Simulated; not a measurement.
**Ag3Sb: one candidate structure**

Where does Ag3Sb go from the start given, structure reported for this formula (Pmmn, No. 59)?

Program: an electronic-structure code. Level of theory: DFT PBE, scalar-relativistic, plane waves, PAW. These are calculated values, not measurements.

### Step 1. The starting structure

It takes space group Pmmn (No. 59, orthorhombic). Conventional cell: a = 4.850 Å, b = 5.990 Å, c = 5.240 Å, α = 90.00°, β = 90.00°, γ = 90.00°. Around Ag (site symmetry m) lie 8 Ag at 2.98 to 3.02 Å and 4 Sb at 2.98 to 3.02 Å. Around Ag (site symmetry mm2) lie 8 Ag at 2.98 to 3.02 Å and 4 Sb at 2.99 to 3.00 Å. Sb (site symmetry mm2) is surrounded by 12 Ag at 2.98 to 3.02 Å.

Coordinates:

```cif
data_structure
_symmetry_space_group_name_H-M 'Pmmn:1'
_symmetry_Int_Tables_number 59
_cell_length_a 4.8500
_cell_length_b 5.9900
_cell_length_c 5.2400
_cell_angle_alpha 90.000
_cell_angle_beta 90.000
_cell_angle_gamma 90.000
_cell_volume 152.23
loop_
_atom_site_label
_atom_site_type_symbol
_atom_site_symmetry_multiplicity
_atom_site_Wyckoff_symbol
_atom_site_fract_x
_atom_site_fract_y
_atom_site_fract_z
_atom_site_occupancy
Ag1 Ag 4 e 0.00000 0.25000 0.16700 1
Ag2 Ag 2 b 0.50000 0.00000 0.33300 1
Sb1 Sb 2 a 0.00000 0.00000 0.66700 1
```

### Step 2. A first look at the start

File input.yaml:

```yaml
crystal:
  lattice:
    - [4.85, 0.0, 0.0]
    - [0.0, 5.99, 0.0]
    - [0.0, 0.0, 5.24]
  atoms:
    - { symbol: Ag, position: [0.0, 0.25, 0.167] }
    - { symbol: Ag, position: [0.0, 0.75, 0.167] }
    - { symbol: Ag, position: [0.5, 0.75, 0.833] }
    - { symbol: Ag, position: [0.5, 0.25, 0.833] }
    - { symbol: Ag, position: [0.5, 0.0, 0.333] }
    - { symbol: Ag, position: [0.0, 0.5, 0.667] }
    - { symbol: Sb, position: [0.0, 0.0, 0.667] }
    - { symbol: Sb, position: [0.5, 0.5, 0.333] }
basis:
  ecutwfc: 420
kpoints:
  mp_grid: { grid: [4, 4, 4] }
hamiltonian:
  xc: pbe
scf:
  occupations: { method: gaussian, width: 0.1 }
  lower_state_search: "off"
output:
  forces: true
  stress: true
  eigenvalues: true
```

Command:

```bash
$ dft run input.yaml --threads 1 --pin off --max-ram 2560MiB --backend cpu --events-out ev --progress --plain --runs-dir out
```

Output, cut to the lines that bear on the results:

```text
Warning: RAYON_NUM_THREADS=1 ignored (pool sized by the plan → 1); use --threads N
[...]
Pseudopotentials: kind: paw
Pseudopotential: Ag, paw, valence charge 19, recommended cutoff 420 eV (normal), Ag.paw
Pseudopotential: Sb, paw, valence charge 15, recommended cutoff 420 eV (normal), Sb.paw
Functional definition: PBE
[...]
Crystal: 8 atoms, lattice volume = 152.230 Å³
Basis set: ecut = 420 eV, 2969 PW (Γ), exchange–correlation on 72×90×72 points (8 copies of the dense FFT grid, shifted against one another)
Bands: 87, of which v1, the nominal top of the filled ones, is band 72 counted from 1 (71 counted from 0)
Symmetry: 8 space group operations
Space group: Pmmn (ITA 59), of the structure as read, at distance tolerance 5.3e-5 Å
[...]
Entropy (-TS):   -0.009378 eV (-1.172 meV/atom)
Fermi energy:    16.246835 eV
[...]
--- Forces (eV/Å), atoms counted from 1 ---
  atom   1  Ag     0.00000000     0.02402775    -0.25032749
  atom   2  Ag     0.00000000    -0.02402775    -0.25032749
  atom   3  Ag     0.00000000     0.02402775     0.25032749
  atom   4  Ag     0.00000000    -0.02402775     0.25032749
  atom   5  Ag     0.00000000    -0.00000000    -0.25956318
  atom   6  Ag     0.00000000     0.00000000     0.25956318
  atom   7  Sb     0.00000000    -0.00000000     0.16969133
  atom   8  Sb     0.00000000     0.00000000    -0.16969133
[...]
--- Stress (GPa, compression-positive) ---
        4.400101      -0.000000       0.000000
       -0.000000       3.593041       0.000000
        0.000000       0.000000       3.739747
  P = ⅓ Tr σ = 3.9110 GPa (39.110 kbar)
--- Band table (eV; the first three rows and the last of 27) ---
[...]
```

Wall time 17 s (1 thread of Arm Neoverse V2, shared host); peak memory 0.55 GiB.

The probe gives pressure 3.9 GPa, largest force 0.26 eV/Å, gap on this mesh none (metal). The gap decides the next run's mesh: 8×6×8 points.

[end of part 1 of 3]
